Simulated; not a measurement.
# CsPbCl3: the dielectric function from several functionals, part 3 of 4

How does CsPbCl3 absorb light if electrons and holes don't interact? Plan: HSE06 for the gap; optics with PBE on 4×4×4; optics with r2SCAN on 4×4×4; optics with PBE and scissors to the HSE06 gap on 4×4×4; optics with PBE with spin-orbit coupling on 4×4×4.

Plane waves, PAW; no local fields, no excitons; no spin-orbit coupling unless a run is so named.

### 5 Optics, PBE + 0.77 eV scissors

The scissors of 0.772 eV comes from the difference of HSE06 and PBE direct gaps in separate runs.

Input file input.yaml:

```yaml
crystal:
  lattice:
    - [5.676729288, 0.0, 0.0]
    - [0.0, 5.676729288, 0.0]
    - [0.0, 0.0, 5.676729288]
  atoms:
    - { symbol: Cs, position: [0.0, 0.0, 0.0] }
    - { symbol: Pb, position: [0.5, 0.5, 0.5] }
    - { symbol: Cl, position: [0.5, 0.5, 0.0] }
    - { symbol: Cl, position: [0.0, 0.5, 0.5] }
    - { symbol: Cl, position: [0.5, 0.0, 0.5] }
kpoints:
  mp_grid: { grid: [4, 4, 4] }
hamiltonian:
  xc: pbe
scf:
  occupations: { method: fixed }
output:
  optics:
    e_range: [0, 14]
    de: 0.05
    sigma: 0.1
    bands: { spectra_wanted_up_to: 14 }
    scissors: 0.772
```

Run with:

```bash
dft run input.yaml --threads 4 --pin off --max-ram 5529MiB --backend cpu --events-out ev --progress --plain --runs-dir out
```

Standard output:

```text
Warning: RAYON_NUM_THREADS=4 ignored (pool sized by the plan → 4); use --threads N
Engine: dft, x86_64-unknown-linux-gnu
Pseudopotentials: kind: paw
Pseudopotential: Cs, paw, valence charge 9, recommended cutoff 420 eV (normal), Cs.paw
Pseudopotential: Pb, paw, valence charge 14, recommended cutoff 420 eV (normal), Pb.paw
Pseudopotential: Cl, paw, valence charge 7, recommended cutoff 420 eV (normal), Cl.paw
Functional definition: PBE
  parameter kappa = 0.804
  parameter beta = 0.06672455060314922
  exchange = pbe_x(kappa = kappa, mu = beta*pi^2/3)
  correlation = pbe_c(beta = beta)
Crystal: 5 atoms, lattice volume = 182.934 Å³
Basis set: ecut = 420 eV, 3575 PW (Γ)
Bands: 27, of which v1, the nominal top of the filled ones, is band 22 counted from 1 (21 counted from 0)
Symmetry: 48 space group operations
Space group: Pm-3m (ITA 221), of the structure as read, at distance tolerance 5.7e-5 Å
k-points: 10 of 64
Non-local potential: Cs, projectors of the file, l = 0: 3, l = 1: 2, l = 2: 2, l = 3: 2
Non-local potential: Pb, projectors of the file, l = 0: 2, l = 1: 2, l = 2: 2, l = 3: 2
Non-local potential: Cl, projectors of the file, l = 0: 2, l = 1: 2, l = 2: 2
PAW form: soft (Blöchl's): semilocal exchange-correlation on the pseudo side does not see the compensation charge
PAW one-centre angular grid: Cs, 194 points (default); XC on 64 Gauss nodes
PAW one-centre angular grid: Pb, 590 points (default); XC on 64 Gauss nodes
PAW one-centre angular grid: Cl, 110 points (default); XC on 64 Gauss nodes
Initial density: superposition of atomic densities (neutral atoms: chi_scale 0, normalization atom), corrected by the library's trained network
Initial wavefunctions: pseudopotential atomic-orbital guess
Functional: x = pbe(κ = 0.804, μ = 0.2195149727645171), c = pbe(β = 0.06672455060314922)
SCF iter   1: F=—  HF=-20823.311589 eV  |F-HF|=—  |Δ(HF+E_count)|=         —  Δρ=4.86e-4  dr2=4.99e-4  ethr=1.77e-3  ⟨swp⟩=4.8  Hψ=1114  notcnv=0  defer=24
preconditioner: auto → Resta (q_TF=auto, 2.152 Å⁻¹)  ε∞=2.8  [insulator: Δε(μ)=2.098 eV  Ē_g=13.138 eV  n_scr=26 (ndim 8)  ℏωp=17.8 eV  f_vac=0.069  ε∞_Penn≈2.8]
SCF iter   2: F=—  HF=-20823.310450 eV  |F-HF|=—  |Δ(HF+E_count)|=   1.14e-3  Δρ=2.17e-4  dr2=9.95e-5  ethr=1.13e-6  ⟨swp⟩=3.0  Hψ=651  notcnv=0  defer=28
SCF iter   3: F=—  HF=-20823.310489 eV  |F-HF|=—  |Δ(HF+E_count)|=   3.87e-5  Δρ=8.26e-5  dr2=7.93e-6  ethr=2.26e-7  ⟨swp⟩=2.0  Hψ=472  notcnv=0  defer=25
SCF iter   4: F=—  HF=-20823.310512 eV  |F-HF|=—  |Δ(HF+E_count)|=   2.36e-5  Δρ=2.97e-5  dr2=1.13e-6  ethr=1.80e-8  ⟨swp⟩=2.4  Hψ=431  notcnv=0  defer=23
SCF iter   5: F=—  HF=-20823.310519 eV  |F-HF|=—  |Δ(HF+E_count)|=   6.58e-6  Δρ=3.84e-6  dr2=2.59e-8  ethr=2.56e-9  ⟨swp⟩=2.0  Hψ=441  notcnv=0  defer=19
SCF iter   6: F=—  HF=-20823.310519 eV  |F-HF|=—  |Δ(HF+E_count)|=   9.74e-8  Δρ=6.39e-7  dr2=1.39e-9  ethr=5.88e-11  ⟨swp⟩=2.0  Hψ=476  notcnv=0  defer=19
SCF iter   7: F=—  HF=-20823.310519 eV  |F-HF|=—  |Δ(HF+E_count)|=   1.66e-9  Δρ=2.00e-7  dr2=8.88e-11  ethr=3.17e-12  ⟨swp⟩=2.2  Hψ=489  notcnv=0  defer=19
SCF iter   8: F=-20823.310519 eV  HF=-20823.310519 eV  |F-HF|=1.09e-11  |Δ(HF+E_count)|=  7.28e-11  Δρ=4.21e-8  dr2=4.89e-12  ethr=1.00e-12  ⟨swp⟩=11.1  Hψ=1308  notcnv=0
SCF 1 converged in 8 iterations: F = -20823.310519 eV  dr2 = 4.89e-12
NSCF: frozen V_eff on 10 k-points
Optics k sum: 0 of 10 k-points
[...]
output.optics: what the bands over the 71 summed would add to eps1, eps2 and the energy-loss function is held between a lower and an upper bound (6 Lanczos steps). eps1, eps2 and their loss function (loss_summed_bands) are given on every row as the summed bands alone make them. Along an axis, on a row where the two bounds hold the loss function to about 1 % of the greater of itself and 0.5 % of |1/eps|, its cell (loss_completed) is given, with the completed eps1 and eps2 that it is formed of (a cell that is left empty reads nan in the table and null in the record). The two bounds hold it so along every axis on all 281 rows up to 14.000 eV. The run works to bound the rows up to 14.000 eV and no higher ones: a peak of the loss function over that energy may be left empty with no warning. To have the run work for it, set output.optics.bands.spectra_wanted_up_to to a higher energy. perfect_screening_sum, loss_f_sum_n_eff and, beside carriers, perfect_screening_limit are those of loss_summed_bands: over the bounded function the two sums would run over rows that are not all bounded, and lack what the bands left out lay past the top of the energy grid. Bounded is said of the bands left out alone, which are those that the basis at basis.ecutwfc holds: it says nothing of that cutoff, of the k-point mesh, of what the sum inside its cells errs by (eps2_relative_error), of the factors of all_electron_strengths, nor of how far the SCF is converged. The bands left out are taken at the k-points, and what their mean over the points' cells stands off that by is in neither bound: the run's estimate of it, which the test of a row counts in, is 0.02 % of |eps| at the most among the values given; where the mean stood off by over 0.5 % the points' spread read 0.1 to 3 times that
SCF converged after 8 iterations
Free energy (F): -20823.310519 eV
Harris-Foulkes:  -20823.310519 eV  (|F-HF|=1.09e-11)
Internal energy: -20823.310519 eV  (E = F + TS)
E sigma→0 (E₀):  -20823.310519 eV
Fermi energy:    3.553719 eV
--- Per-component energies (eV) ---
  E_band       = -248.254998
  E_kinetic    = 911.928422
  E_local      = -2712.952452  (includes V_loc(G=0)·N_el)
  E_nonlocal   = 465.630830
  E_hartree    = 1026.681419
  E_xc         = -717.864382
  E_vxc        = -626.277350  (∫ρ·V_xc dr)
  E_paw        = -17446.610790  (= ΣΔE_a)
  E_vpaw       = -339.947630  (= ΣTr[D̂ρ^β])
  E_aug_tail   = 0.000322  (compensation charges beyond the density's cutoff)
  E_ewald      = -2350.123886
  E_smearing   = -0.000000  (= −TS)
  E_closure    = -0.000000  (closes the sum)
  Σ components = -20823.310519   (vs F -20823.310519, Δ=0.00e0)
--- Band table (eV; the first three rows and the last of 10) ---
  k-point 0: bands = ["-17.6173", "-13.0989", "-13.0989", "-12.9061", "-12.9061", "-12.9061", "-11.2594", "-10.4985", "-10.4985", "-4.4126", "-4.4126", "-4.4126", "-2.9698", "-0.7555", "-0.7555", "-0.7555", "1.2052", "1.2052", "1.2052", "1.2950", "1.2950", "1.2950", "7.0804", "8.0956", "8.0956", "8.9868", "8.9868"]
  k-point 1: bands = ["-17.6165", "-13.0989", "-13.0574", "-12.9067", "-12.9067", "-12.9061", "-11.1901", "-10.6401", "-10.4976", "-4.4079", "-4.4041", "-4.4041", "-3.4928", "-0.7190", "-0.7190", "0.2061", "1.1527", "1.1580", "1.1580", "1.2465", "1.2465", "1.3630", "7.5363", "8.2660", "8.4769", "8.5568", "8.9941"]
  k-point 2: bands = ["-17.6156", "-13.0988", "-13.0144", "-12.9073", "-12.9073", "-12.9061", "-11.0293", "-10.8751", "-10.4967", "-4.4032", "-4.3955", "-4.3955", "-3.8282", "-0.6806", "-0.6806", "0.6701", "1.1021", "1.1077", "1.1077", "1.2003", "1.2003", "2.0036", "6.6425", "8.4061", "8.9234", "8.9234", "8.9511"]
  k-point 9: bands = ["-17.6129", "-12.9605", "-12.9605", "-12.9085", "-12.9085", "-12.9085", "-10.8723", "-10.8723", "-10.8723", "-5.1546", "-4.4586", "-4.4586", "-4.4586", "0.6559", "0.6559", "0.6559", "1.0497", "1.0497", "1.6027", "1.6027", "1.6027", "3.5537", "5.6418", "5.6418", "5.6418", "8.8375", "9.2970"]
```

It took 12 s on 4 threads of Intel Xeon Platinum 8488C (Sapphire Rapids), shared host; peak memory 1.2 GiB.

optics.tsv begins:

```
# eps_inf(xx yy zz) = 3.775487 3.775487 3.775487
# eps_inf_bands = all
# eps_inf_summed_bands(xx yy zz) = 3.718819 3.718819 3.718819
# eps_inf_completed(xx yy zz) = 3.775487 3.775487 3.775487
# eps2_relative_error = 0.0023
# eps_inf_relative_error = 0.0046
# f_sum_n_eff(xx yy zz) = 32.354472 32.354472 32.354472 of n_electrons = 44.000000
# n_bands = 71
# n_bands_set_by = photon_energy
# valid_up_to_ev = 19.724869
# least_direct_gap_ev = 2.088121e0 at k(fractional) = -0.500000 -0.500000 -0.500000, k_point = 9, channel = 0, bands = 21 22 (counted from 0)
```

The dielectric function from optics.tsv (isotropic), one row in 15 (narrow peaks fall between the rows):

```csv
E (eV),ε₂ xx,ε₁ xx
2.60,0.00,4.53
3.35,0.96,5.28
4.10,2.83,5.68
4.85,3.30,4.02
5.60,3.46,2.57
6.35,2.51,1.46
7.10,2.28,1.55
7.85,2.30,2.29
8.60,3.54,2.15
9.35,2.17,0.77
10.10,1.07,1.46
10.85,1.55,1.89
11.60,3.91,1.41
12.35,2.00,1.31
13.10,1.77,1.00
13.85,2.25,1.33
```

Tallest peaks of ε₂: 3.9 at 5.40 eV, 3.9 at 5.90 eV, 3.9 at 11.60 eV.

(Continued in part 4 of 4.)
